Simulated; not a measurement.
# CuO (P4_2/mcm): equation of state, part 4 of 4

How stiff is CuO (P4_2/mcm)? Energies and pressures are computed at volumes on both sides of the relaxed cell and fitted.

DFT PBE+U (U_eff = 4 eV on Cu 3d), scalar-relativistic, plane waves, PAW. The steps go on from the part before.

### Step 5. At 1.040 of the relaxed volume

input.yaml

```yaml
crystal:
  lattice:
    - [0.0, 4.2383506388, 0.0]
    - [3.7955843995, 0.0, 5.5736081595]
    - [4.6261584118, 0.0, -4.9063029191]
  atoms:
    - { symbol: Cu, position: [0.2509990574, 0.1250201077, 0.1242779109], spin: 0.6 }
    - { symbol: Cu, position: [-0.2509989382, 0.3742779536, -0.1249798276], spin: 0.6 }
    - { symbol: O, position: [-5.8075e-06, 0.3750000746, 0.1250000667] }
    - { symbol: O, position: [5.1689e-06, 0.625, -0.125] }
    - { symbol: Cu, position: [0.7490008811, 0.3757219586, 0.3749797262], spin: -0.6 }
    - { symbol: Cu, position: [0.250999217, 0.6249797943, 0.1257219994], spin: -0.6 }
    - { symbol: O, position: [0.4999947943, 0.625, 0.375] }
    - { symbol: O, position: [0.5000057462, 0.8749999282, 0.1250000544] }
    - { symbol: Cu, position: [0.250999217, 0.6250202057, 0.6242780006], spin: -0.6 }
    - { symbol: Cu, position: [-0.2509991189, 0.8742780414, 0.3750202738], spin: -0.6 }
    - { symbol: O, position: [-5.8075e-06, 0.8749999254, 0.6249999333] }
    - { symbol: O, position: [4.8912e-06, 1.125, 0.375] }
    - { symbol: Cu, position: [0.7490010618, 0.8757220464, 0.8749798276], spin: 0.6 }
    - { symbol: Cu, position: [0.2509990574, 1.1249798923, 0.6257220891], spin: 0.6 }
    - { symbol: O, position: [0.4999948335, 1.125, 0.875] }
    - { symbol: O, position: [0.5000057462, 1.3750000718, 0.6249999456] }
basis:
  ecutwfc: 420
  ecutrho_ratio: 4
kpoints:
  mp_grid: { grid: [8, 6, 6] }
hamiltonian:
  xc: pbe
  hubbard:
    sites:
      - { species: Cu, l: d, u_eff: 4.0, starting_ns: start.occupation_matrices }
    ns_hold: { iters: 6 }
scf:
  occupations: { method: gaussian, width: 0.05 }
  lower_state_search: "off"
output:
  forces: true
  stress: true
  eigenvalues: true
  populations: true
magnetization:
  spin_polarized: true
relax:
  f_tol: 0.01
  max_steps: 40
  cell: { stress_tol: 0.1, fix: [volume] }
```

The open shells start from the occupation matrices of the run at the neighbouring geometry (file start.occupation_matrices).

Run with:

```bash
$ dft run input.yaml --threads 8 --pin off --max-ram 22528MiB --backend cpu --events-out ev --progress --plain --runs-dir out
```

Standard output:

```text
Warning: 2 symmetry operations that the atoms keep within the bar at which the run's group was sought (crystal.symmetry.tolerance 1.0e-5, or twice it) were not taken beside the 2 unitary ones that the detection took (of a slab, those that keep its plane). If the more symmetric cell is meant, write the vectors of crystal.lattice to more decimals, or, with the positions in fractional coordinates, give it by lengths and angles (which lays the cell in the standard orientation, to which the deck's other Cartesian keys then refer), with the lengths that are meant to be equal typed equal, the angles likewise, and each angle that the symmetry fixes typed at its exact value (of a frozen-density pass: in the run whose state it reads). The detection then takes those 2 too, where the atoms keep them as a group. The lattice (crystal.lattice as typed, or as saved on a frozen-density pass laid at its state's geometry) misses each of them by more than the tolerance, the farthest off changing a squared length by the fraction 3.6e-5. The run does not impose them: its cell is that one, or, where this deck is also told that its lattice was moved onto its group, that cell laid onto the operations that were taken. If the cell is strained on purpose, what lies past the tolerance is rightly left out.
Warning: RAYON_NUM_THREADS=8 ignored (pool sized by the plan → 8); use --threads N
Cu: projections on atomic orbitals take those of the free atom [Ne] 3s2 3p6 3d10 4s1, of charge +0.00 (hamiltonian.pseudopotentials.projection_atoms); the dataset's partial waves leave at most 2.0e-6 of an orbital's norm unspanned inside its sphere
O: projections on atomic orbitals take those of the free atom [He] 2s2 2p4, of charge +0.00 (hamiltonian.pseudopotentials.projection_atoms); the dataset's partial waves leave at most 1.9e-8 of an orbital's norm unspanned inside its sphere
hamiltonian.hubbard.sites[].starting_ns: atoms 0, 1, 4, 5, 8, 9, 12, 13 take their starting occupation matrices from start.occupation_matrices, whose run converged (SHA-256 )
[... 9 set-up lines as earlier in the session ...]
Crystal: 16 atoms, lattice volume = 188.211 Å³
Basis set: ecut = 420 eV, 3649 PW (Γ), exchange–correlation on 60×96×96 points (8 copies of the dense FFT grid, shifted against one another)
Bands: 123, of which v1, the nominal top of the filled ones, is band 100 counted from 1 (99 counted from 0)
[... 2 set-up lines as earlier in the session ...]
Magnetic group: BNS 3.4 (UNI 11), of the structure as read, at distance tolerance 5.7e-5 Å
k-points: 100 of 288 (time reversal used)
[... 6 set-up lines as earlier in the session ...]
Starting moments: Σ|m| = 4.8 μB on 8 of 16 sites
Starting magnetic order: antiferromagnet; a translation exchanges its spin sublattices: spin-degenerate at every k-point
[... 2 set-up lines as earlier in the session ...]
WARN: the translation (0, 0.5, 0.5) carries every atom to within crystal.symmetry.tolerance of an atom of its element with the starting moment reversed, but both spin channels are solved: site 3 translated lies 2.78e-7 (fractional; 1.18e-6 Å) from site 11 (counted from 0 in this solve's list of atoms, which can differ from the deck's where the deck declares a space group, asks for a supercell or sets defects), and one channel is solved only where every such distance is under 5.68e-14 (fractional). A two-channel solve makes about twice the Hamiltonian applications of a one-channel solve. Where the deck types every atom, coordinates typed digit for digit as the partner's plus the translation, between 0 and 1 (0.2553 and 0.7553), lie under that distance; relaxed ones, or ones converted from Cartesian, may not. crystal.symmetry.spin_inversion_symmetry: false solves both channels without this notice (see the input reference for what else it changes)
iter 1 solved again at ethr=9.73e-4 eV; its pass at ethr=3.10e-3 eV (dr2=1.95e0 eV) is discarded
SCF iter   1: F=—  HF=-57521.975165 eV  |F-HF|=—  |Δ(HF+E_count)|=         —  Δρ=3.51e-2 (↑3.51e-2 ↓3.51e-2)  dr2=1.98e0  dr2_m=8.09e-1  M=0.000 μB ∫|m|=4.391 μB  β_m=0.30  ethr=9.73e-4  ⟨swp⟩=2.2  Hψ=106817  notcnv=0
preconditioner: auto → Kerker (q_TF=auto, 2.756 Å⁻¹)  [metal: Δε(μ)=0.003 eV  Ē_g=12.462 eV  σ=0.050 eV  W_gap=0.04  n_scr=64 (ndim 8)  ℏωp=31.6 eV  f_vac=0.020  D(μ)=2.95/eV (n_scr^D=10)]
spin=Collinear: Kerker preconditioning applied to the charge; magnetization (m = ρ↑ − ρ↓) channel mixes plain (no charge-response kernel on spin).
SCF iter   2: F=—  HF=-57522.560188 eV  |F-HF|=—  |Δ(HF+E_count)|=   5.85e-1  Δρ=2.74e-2 (↑2.74e-2 ↓2.74e-2)  dr2=9.84e-1  dr2_m=4.66e-1  M=0.000 μB ∫|m|=5.333 μB  β_m=1.00  ethr=9.73e-4  ⟨swp⟩=2.9  Hψ=39600  notcnv=0  defer=8
SCF iter   3: F=—  HF=-57523.115982 eV  |F-HF|=—  |Δ(HF+E_count)|=   5.56e-1  Δρ=1.71e-2 (↑1.71e-2 ↓1.71e-2)  dr2=6.37e-1  dr2_m=3.37e-2  M=0.000 μB ∫|m|=5.817 μB  β_m=1.00  ethr=4.92e-4  ⟨swp⟩=3.0  Hψ=47891  notcnv=0  defer=3490
SCF iter   4: F=—  HF=-57523.685438 eV  |F-HF|=—  |Δ(HF+E_count)|=   5.69e-1  Δρ=3.03e-3 (↑3.03e-3 ↓3.03e-3)  dr2=2.65e-2  dr2_m=1.97e-3  M=-0.000 μB ∫|m|=5.892 μB  β_m=0.30  ethr=3.19e-4  ⟨swp⟩=2.8  Hψ=42180  notcnv=0  defer=3494
SCF iter   5: F=—  HF=-57523.784812 eV  |F-HF|=—  |Δ(HF+E_count)|=   9.94e-2  Δρ=3.71e-3 (↑3.71e-3 ↓3.71e-3)  dr2=5.37e-2  dr2_m=8.44e-3  M=0.000 μB ∫|m|=6.034 μB  β_m=1.00  ethr=1.32e-5  ⟨swp⟩=2.0  Hψ=43848  notcnv=0  defer=3636
SCF iter   6: F=—  HF=-57523.858683 eV  |F-HF|=—  |Δ(HF+E_count)|=   7.39e-2  Δρ=6.73e-3 (↑6.72e-3 ↓6.73e-3)  dr2=1.89e-1  dr2_m=1.37e-2  M=-0.000 μB ∫|m|=5.896 μB  β_m=0.30  ethr=1.32e-5  ⟨swp⟩=2.0  Hψ=41914  notcnv=0  defer=3662
SCF iter   7: F=—  HF=-57523.877637 eV  |F-HF|=—  |Δ(HF+E_count)|=   1.90e-2  Δρ=1.76e-3 (↑1.76e-3 ↓1.76e-3)  dr2=1.28e-2  dr2_m=4.79e-4  M=0.000 μB ∫|m|=6.029 μB  β_m=1.00  ethr=1.32e-5  ⟨swp⟩=2.0  Hψ=38437  notcnv=0  defer=3736
Mixer restart at iter 7: flushing history
SCF iter   8: F=—  HF=-57523.899298 eV  |F-HF|=—  |Δ(HF+E_count)|=         —  Δρ=1.12e-3 (↑1.12e-3 ↓1.12e-3)  dr2=5.17e-3  dr2_m=2.90e-4  M=-0.000 μB ∫|m|=6.060 μB  β_m=1.00  ethr=6.42e-6  ⟨swp⟩=1.0  Hψ=21160  notcnv=0  defer=3740
SCF iter   9: F=—  HF=-57523.910182 eV  |F-HF|=—  |Δ(HF+E_count)|=   1.09e-2  Δρ=7.48e-4 (↑7.48e-4 ↓7.48e-4)  dr2=2.37e-3  dr2_m=1.73e-4  M=0.000 μB ∫|m|=6.083 μB  β_m=1.00  ethr=2.58e-6  ⟨swp⟩=1.0  Hψ=20856  notcnv=0  defer=3740
SCF iter  10: F=—  HF=-57523.915653 eV  |F-HF|=—  |Δ(HF+E_count)|=   5.47e-3  Δρ=3.56e-4 (↑3.56e-4 ↓3.56e-4)  dr2=5.99e-4  dr2_m=7.07e-5  M=-0.000 μB ∫|m|=6.098 μB  β_m=1.00  ethr=1.19e-6  ⟨swp⟩=2.1  Hψ=32494  notcnv=0  defer=3740
SCF iter  11: F=—  HF=-57523.919040 eV  |F-HF|=—  |Δ(HF+E_count)|=   3.39e-3  Δρ=4.76e-4 (↑4.75e-4 ↓4.76e-4)  dr2=5.83e-4  dr2_m=1.33e-4  M=0.000 μB ∫|m|=6.117 μB  β_m=1.00  ethr=3.00e-7  ⟨swp⟩=2.0  Hψ=33424  notcnv=0  defer=3740
SCF iter  12: F=—  HF=-57523.921242 eV  |F-HF|=—  |Δ(HF+E_count)|=   2.20e-3  Δρ=3.11e-4 (↑3.11e-4 ↓3.11e-4)  dr2=4.29e-4  dr2_m=5.81e-5  M=0.000 μB ∫|m|=6.129 μB  β_m=1.00  ethr=2.92e-7  ⟨swp⟩=2.0  Hψ=40072  notcnv=0  defer=3740
SCF iter  13: F=—  HF=-57523.922448 eV  |F-HF|=—  |Δ(HF+E_count)|=   1.21e-3  Δρ=1.49e-4 (↑1.49e-4 ↓1.49e-4)  dr2=1.15e-4  dr2_m=8.32e-6  M=0.000 μB ∫|m|=6.135 μB  β_m=1.00  ethr=2.14e-7  ⟨swp⟩=2.0  Hψ=34246  notcnv=0  defer=3740
SCF iter  14: F=—  HF=-57523.923231 eV  |F-HF|=—  |Δ(HF+E_count)|=   7.83e-4  Δρ=1.04e-4 (↑1.04e-4 ↓1.04e-4)  dr2=3.67e-5  dr2_m=4.47e-6  M=0.000 μB ∫|m|=6.139 μB  β_m=0.30  ethr=5.75e-8  ⟨swp⟩=2.0  Hψ=34424  notcnv=0  defer=3740
Mixer restart at iter 14: flushing history
spin-set hold released at iteration 14 (site moments contracting): the magnetisation degrees of freedom join the quasi-Newton model from the next iteration; the mixer history was flushed
SCF iter  15: F=—  HF=-57523.923696 eV  |F-HF|=—  |Δ(HF+E_count)|=   4.65e-4  Δρ=2.04e-4 (↑2.04e-4 ↓2.04e-4)  dr2=1.24e-4  dr2_m=3.78e-5  M=0.000 μB ∫|m|=6.147 μB  β_m=0.65  ethr=1.84e-8  ⟨swp⟩=2.0  Hψ=40858  notcnv=0  defer=3740
SCF iter  16: F=—  HF=-57523.924220 eV  |F-HF|=—  |Δ(HF+E_count)|=   5.24e-4  Δρ=1.49e-4 (↑1.49e-4 ↓1.49e-4)  dr2=1.79e-5  dr2_m=2.95e-5  M=0.000 μB ∫|m|=6.156 μB  β_m=0.82  ethr=1.84e-8  ⟨swp⟩=2.0  Hψ=40862  notcnv=0  defer=3740
SCF iter  17: F=—  HF=-57523.924335 eV  |F-HF|=—  |Δ(HF+E_count)|=   1.15e-4  Δρ=2.06e-4 (↑2.06e-4 ↓2.06e-4)  dr2=1.58e-4  dr2_m=2.20e-5  M=0.000 μB ∫|m|=6.170 μB  β_m=0.76  ethr=8.94e-9  ⟨swp⟩=2.0  Hψ=40864  notcnv=0  defer=3740
SCF iter  18: F=—  HF=-57523.924295 eV  |F-HF|=—  |Δ(HF+E_count)|=   3.98e-5  Δρ=3.23e-5 (↑3.23e-5 ↓3.22e-5)  dr2=4.79e-6  dr2_m=1.64e-7  M=-0.000 μB ∫|m|=6.167 μB  β_m=0.75  ethr=8.94e-9  ⟨swp⟩=2.0  Hψ=40868  notcnv=0  defer=3740
SCF iter  19: F=—  HF=-57523.924295 eV  |F-HF|=—  |Δ(HF+E_count)|=   1.64e-7  Δρ=1.89e-5 (↑1.89e-5 ↓1.84e-5)  dr2=1.36e-6  dr2_m=7.71e-8  M=0.000 μB ∫|m|=6.167 μB  β_m=0.88  ethr=2.39e-9  ⟨swp⟩=2.0  Hψ=34245  notcnv=0  defer=3740
SCF iter  20: F=—  HF=-57523.924295 eV  |F-HF|=—  |Δ(HF+E_count)|=   1.64e-7  Δρ=1.26e-5 (↑1.16e-5 ↓1.26e-5)  dr2=9.40e-7  dr2_m=2.10e-8  M=-0.000 μB ∫|m|=6.167 μB  β_m=0.79  ethr=6.81e-10  ⟨swp⟩=2.0  Hψ=34456  notcnv=0  defer=3740
SCF iter  21: F=-57523.924295 eV  HF=-57523.924295 eV  |F-HF|=1.39e-8  |Δ(HF+E_count)|=   1.22e-7  Δρ=4.19e-6 (↑2.25e-6 ↓4.19e-6)  dr2=6.31e-8  dr2_m=5.48e-9  M=0.000 μB ∫|m|=6.167 μB  ethr=5.00e-11  ⟨swp⟩=7.2  Hψ=111552  notcnv=0
SCF 1 converged in 21 iterations: F = -57523.924295 eV  dr2 = 6.31e-8
relax step   1: F+E_penalty+E_count = -57523.92429486 eV  Δ(F+E_penalty+E_count) = +0.000e0 eV  max|allowed force component| = 1.890e-3 eV/Å  Δτ_max = 0.0000 Å  P = -4.986 GPa  Ω = 188.211 Å³  fix = [volume]  reactions: volume -4.986 GPa  (21 SCF iters, dr2 threshold 1.00e-7 eV, accepted)
[... 20 lines left out ...]
relax step   2: F+E_penalty+E_count = -57523.92697457 eV  Δ(F+E_penalty+E_count) = -2.680e-3 eV  max|allowed force component| = 1.096e-3 eV/Å  Δτ_max = 0.0000 Å  P = -4.795 GPa  Ω = 188.211 Å³  energy of the carried Pulay correction = +9.750e-5 eV  fix = [volume]  reactions: volume -4.795 GPa  (10 SCF iters, dr2 threshold 1.32e-6 eV, accepted)
[... 36 lines left out ...]
relax step   4: F+E_penalty+E_count = -57523.92702139 eV  Δ(F+E_penalty+E_count) = -3.347e-10 eV  max|allowed force component| = 2.833e-4 eV/Å  Δτ_max = 0.0000 Å  P = -4.770 GPa  Ω = 188.211 Å³  energy of the carried Pulay correction = +1.097e-4 eV  fix = [volume]  reactions: volume -4.770 GPa  (9 SCF iters, accepted)
[... 30 lines left out ...]
relax step   6: F+E_penalty+E_count = -57523.92700078 eV  Δ(F+E_penalty+E_count) = +2.058e-5 eV  max|allowed force component| = 5.272e-5 eV/Å  Δτ_max = 0.0000 Å  P = -4.769 GPa  Ω = 188.211 Å³  fix = [volume]  reactions: volume -4.769 GPa  stress off target by 2.64e-2 GPa on what of the cell is left free  SCF on the basis re-selected at this cell (its energy is not comparable with the rows above)  (7 SCF iters)
[... 1 line left out ...]
SCF converged after 7 iterations
Stability not checked: this state was not tested for a lower state beside it, because at the end of the SCF the Hubbard occupations were still held fixed (held_rows; see scf.lower_state_search)
Magnetization: 0.0000 μB (100.0000 up, 100.0000 down)
Absolute magnetization: 6.1130 μB (∫|ρ↑−ρ↓|, with the PAW one-centre terms)
Spin contamination: 3.2425 ħ² per cell (⟨S²⟩ above its minimum at these occupations)
Per-site moments (μB) at R_I (Å): [(0.5410806457742755, 0.8181698717569584), (0.5410798283043816, 0.8181696929086886), (1.8299636169592176e-7, 0.8213848156370678), (-5.379522735545525e-7, 0.823528747155955), (-0.5410799212439721, 0.8181696733147483), (-0.5410807403535228, 0.8181698525331459), (-0.2886536393603732, 0.8181696733147483), (4.450866456756024e-8, 0.8203221326084008), (-0.5410807403535229, 0.818169852533147), (-0.5410799212439718, 0.8181696733147485), (1.8299636197646193e-7, 0.8213848156370671), (4.464137440431532e-7, 0.8235287754124209), (0.5410798283043814, 0.8181696929086892), (0.5410806457742754, 0.8181698717569591), (0.2886537145826441, 0.8181696929086886), (4.450866448406974e-8, 0.820322132608401)]
Free energy (F): -57523.927001 eV
Harris-Foulkes:  -57523.927001 eV  (|F-HF|=0.00e0)
Internal energy: -57523.926848 eV  (E = F + TS)
E sigma→0 (E₀):  -57523.926924 eV
Entropy (-TS):   -0.000153 eV (-0.010 meV/atom)
Fermi energy:    9.466040 eV
--- Per-component energies (eV) ---
  E_band       = -4015.595061
  E_kinetic    = 3754.984875
  E_local      = -41480.198368  (includes V_loc(G=0)·N_el)
  E_nonlocal   = 3505.850882
  E_hartree    = 17933.931214
  E_xc         = -1288.251794
  E_vxc        = -1652.856334  (∫ρ·V_xc dr)
  E_hubbard    = 5.408415  (on-site DFT+U / exact-exchange correction)
  E_vhub       = -139.521847  (the Hubbard potential's part of the band-sum identity)
  E_paw        = -14553.385202  (= ΣΔE_a)
  E_vpaw       = -3871.739210  (= ΣTr[D̂ρ^β])
  E_aug_tail   = 0.022756  (compensation charges beyond the density's cutoff)
  E_ewald      = -25402.289626
  E_smearing   = -0.000153  (= −TS)
  E_closure    = -0.000000  (closes the sum)
  Σ components = -57523.927001   (vs F -57523.927001, Δ=0.00e0)
  E_U(N_0), held occupations = 5.408405048 eV
--- Specified on-site occupations, and those of the state reported ---
  electrons in the specified blocks: 75.1447 specified, 75.1694 found
  site 13 (l=d) ↓: largest change of an orbital's occupation 0.0014; electrons 4.4462 specified, 4.4483 found; spectral distance 0.0015
  site 5 (l=d) ↑: largest change of an orbital's occupation 0.0014; electrons 4.4462 specified, 4.4483 found; spectral distance 0.0015
  site 0 (l=d) ↓: largest change of an orbital's occupation 0.0014; electrons 4.4462 specified, 4.4483 found; spectral distance 0.0015
  site 8 (l=d) ↑: largest change of an orbital's occupation 0.0014; electrons 4.4462 specified, 4.4483 found; spectral distance 0.0015
  site 12 (l=d) ↓: largest change of an orbital's occupation 0.0014; electrons 4.4462 specified, 4.4483 found; spectral distance 0.0015
  site 4 (l=d) ↑: largest change of an orbital's occupation 0.0014; electrons 4.4462 specified, 4.4483 found; spectral distance 0.0015
  site 1 (l=d) ↓: largest change of an orbital's occupation 0.0014; electrons 4.4462 specified, 4.4483 found; spectral distance 0.0015
  site 9 (l=d) ↑: largest change of an orbital's occupation 0.0014; electrons 4.4462 specified, 4.4483 found; spectral distance 0.0015
  and 8 further, of a largest change up to 0.0006
--- Forces (eV/Å), atoms counted from 1 ---
  atom   1  Cu     0.00005272    -0.00004123    -0.00003163
  atom   2  Cu     0.00004606     0.00003997     0.00004010
  atom   3  O     -0.00000284     0.00000826    -0.00000023
  atom   4  O      0.00000000    -0.00000052     0.00000000
  atom   5  Cu    -0.00003727     0.00004590    -0.00004073
  atom   6  Cu    -0.00004414    -0.00004708     0.00003359
  atom   7  O      0.00000000     0.00000585     0.00000000
  atom   8  O     -0.00000012    -0.00000698     0.00000148
  atom   9  Cu     0.00004414    -0.00004708    -0.00003359
  atom  10  Cu     0.00003727     0.00004590     0.00004073
  atom  11  O      0.00000284     0.00000826     0.00000023
  atom  12  O      0.00000000    -0.00000890     0.00000000
  atom  13  Cu    -0.00004606     0.00003997    -0.00004010
  atom  14  Cu    -0.00005272    -0.00004123     0.00003163
  atom  15  O      0.00000000     0.00000587     0.00000000
  atom  16  O      0.00000012    -0.00000698    -0.00000148
  max |Σ_I F_I| component: 9.51e-9 eV/Å
--- Stress (GPa, compression-positive) ---
       -4.757208       0.000000       0.003131
        0.000000      -4.755530       0.000000
        0.003131       0.000000      -4.795619
  P = ⅓ Tr σ = -4.7695 GPa (-47.695 kbar)
--- Band table (eV; the first three rows and the last of 200) ---
[... 4 lines left out ...]
Occupation matrices written to <dir>
--- Relaxed structure (5 steps of the walk, 5 accepted, 1 SCFs on fresh bases) ---
  F+E_penalty+E_count = -57523.92700078 eV   max|allowed force component| = 5.272e-5 eV/Å   (the final SCF, on the basis selected at the relaxed cell)
  cell:  # Å, volume = 188.2111 Å³
    - [-4.509858659839585e-19, 4.247529751062466, 3.810932071052347e-18]
    - [3.8054368785442225, 4.60766199719688e-18, 5.552880436560451]
    - [4.6325603259801555, -4.9037753063548e-18, -4.88423882574005]
  atoms:
    - { symbol: Cu, position: [0.25100297103959013, 0.12501839922768548, 0.12426214833012705] }
    - { symbol: Cu, position: [-0.25100293742701646, 0.37426215565670246, -0.1249815769969656] }
    - { symbol: O, position: [-2.062946323370398e-6, 0.37499994101365963, 0.12499994080560778] }
    - { symbol: O, position: [1.8194239967327994e-6, 0.6250000000000002, -0.125] }
    - { symbol: Cu, position: [0.7489967642799787, 0.37573768060900586, 0.37498132122851685] }
    - { symbol: Cu, position: [0.25100326714778154, 0.6249813463346285, 0.12573768869022922] }
    - { symbol: O, position: [0.4999981335679769, 0.6250000000000001, 0.375] }
    - { symbol: O, position: [0.5000020405855504, 0.8749999674134745, 0.12500003276260518] }
    - { symbol: Cu, position: [0.25100326714778154, 0.6250186536653717, 0.6242623113097711] }
    - { symbol: Cu, position: [-0.2510032357200212, 0.8742623193909944, 0.3750186787714832] }
    - { symbol: O, position: [-2.0629463233703975e-6, 0.8750000589863405, 0.625000059194392] }
    - { symbol: O, position: [1.8276801923621502e-6, 1.125, 0.3749999999999999] }
    - { symbol: Cu, position: [0.7489970625729836, 0.8757378443432976, 0.8749815769969658] }
    - { symbol: Cu, position: [0.25100297103959013, 1.1249816007723148, 0.6257378516698731] }
    - { symbol: O, position: [0.4999981338687118, 1.1250000000000002, 0.8750000000000002] }
    - { symbol: O, position: [0.5000020405855504, 1.375000032586526, 0.6249999672373949] }
--- Löwdin populations: 16 sites ---
  site symbol       q [e]    m [muB]
     0     Cu     17.9836     0.4830
     1     Cu     17.9836     0.4830
     2      O      6.9080     0.0000
     3      O      6.8979    -0.0000
     4     Cu     17.9836    -0.4830
     5     Cu     17.9836    -0.4830
     6      O      6.9088    -0.3740
     7      O      6.9072     0.0000
     8     Cu     17.9836    -0.4830
     9     Cu     17.9836    -0.4830
    10      O      6.9080     0.0000
    11      O      6.8979     0.0000
    12     Cu     17.9836     0.4830
    13     Cu     17.9836     0.4830
    14      O      6.9088     0.3740
    15      O      6.9072     0.0000
  spilling = 0.004435 (of n_electrons = 200.000000)
```

It took 11 min on 8 threads of Arm Neoverse V2, shared host; peak memory 4 GiB.

Relaxation path:

| step | energy from step 1 (meV/atom) | largest force component (eV/Å) | pressure (GPa) | volume (Å³/atom) |
| --- | --- | --- | --- | --- |
| 1 | 0.0 | 0.002 | -4.99 | 11.763 |
| 2 | -0.2 | 0.001 | -4.80 | 11.763 |
| 3 | -0.2 | 0.001 | -4.77 | 11.763 |
| 4 | -0.2 | 0.000 | -4.77 | 11.763 |
| 5 | -0.2 | 0.000 | -4.77 | 11.763 |
| 6 | -0.2 | 0.000 | -4.77 | 11.763 |

Step 1 is the start. Step 6 repeats the geometry before it on a plane-wave basis chosen anew for the final cell, which leaves the energy as it was.

In short: volume 11.763 Å³/atom, pressure -4.77 GPa, mesh gap 0.06 eV, moments in the atoms' spheres Cu 0.54, -0.54; O -0.29, 0.29 μB.

### Step 6. The fit

Energies have the smearing extrapolated to zero and count from the lowest point.

```
volume (Å³/atom)  energy (meV/atom)  pressure (GPa)  gap (eV)  moment of atom 1 (μB)
          10.858               7.98            5.87      0.08                   0.55
          11.085               1.92            2.79      0.07                   0.55
          11.311               0.00            0.00      0.07                   0.54
          11.537               1.80           -2.52      0.07                   0.54
          11.763               6.96           -4.77      0.06                   0.54
```

volume (Å³/atom), energy (meV/atom) and a bar:
```
    10.86        8.0 ##############################
    11.08        1.9 #######
    11.31        0.0 
    11.54        1.8 #######
    11.76        7.0 ##########################
```

### Step 7. Results

This closing draws on all 4 parts.

| quantity | value |
| --- | --- |
| V0 | 11.310 Å³/atom |
| B0 | 132 GPa |
| B0′ | 4.3 |
| scatter of the fit | 0.002 meV/atom |

**Reading.** A third-order Birch–Murnaghan fit puts the minimum at 11.31 Å³/atom with a bulk modulus of 132 GPa. One per cent of compression takes about 1.3 GPa. These are values at 0 K without zero-point motion. With a Hubbard U or exact exchange the result depends on the state in which the open shell ends, and a lower one can't be excluded.
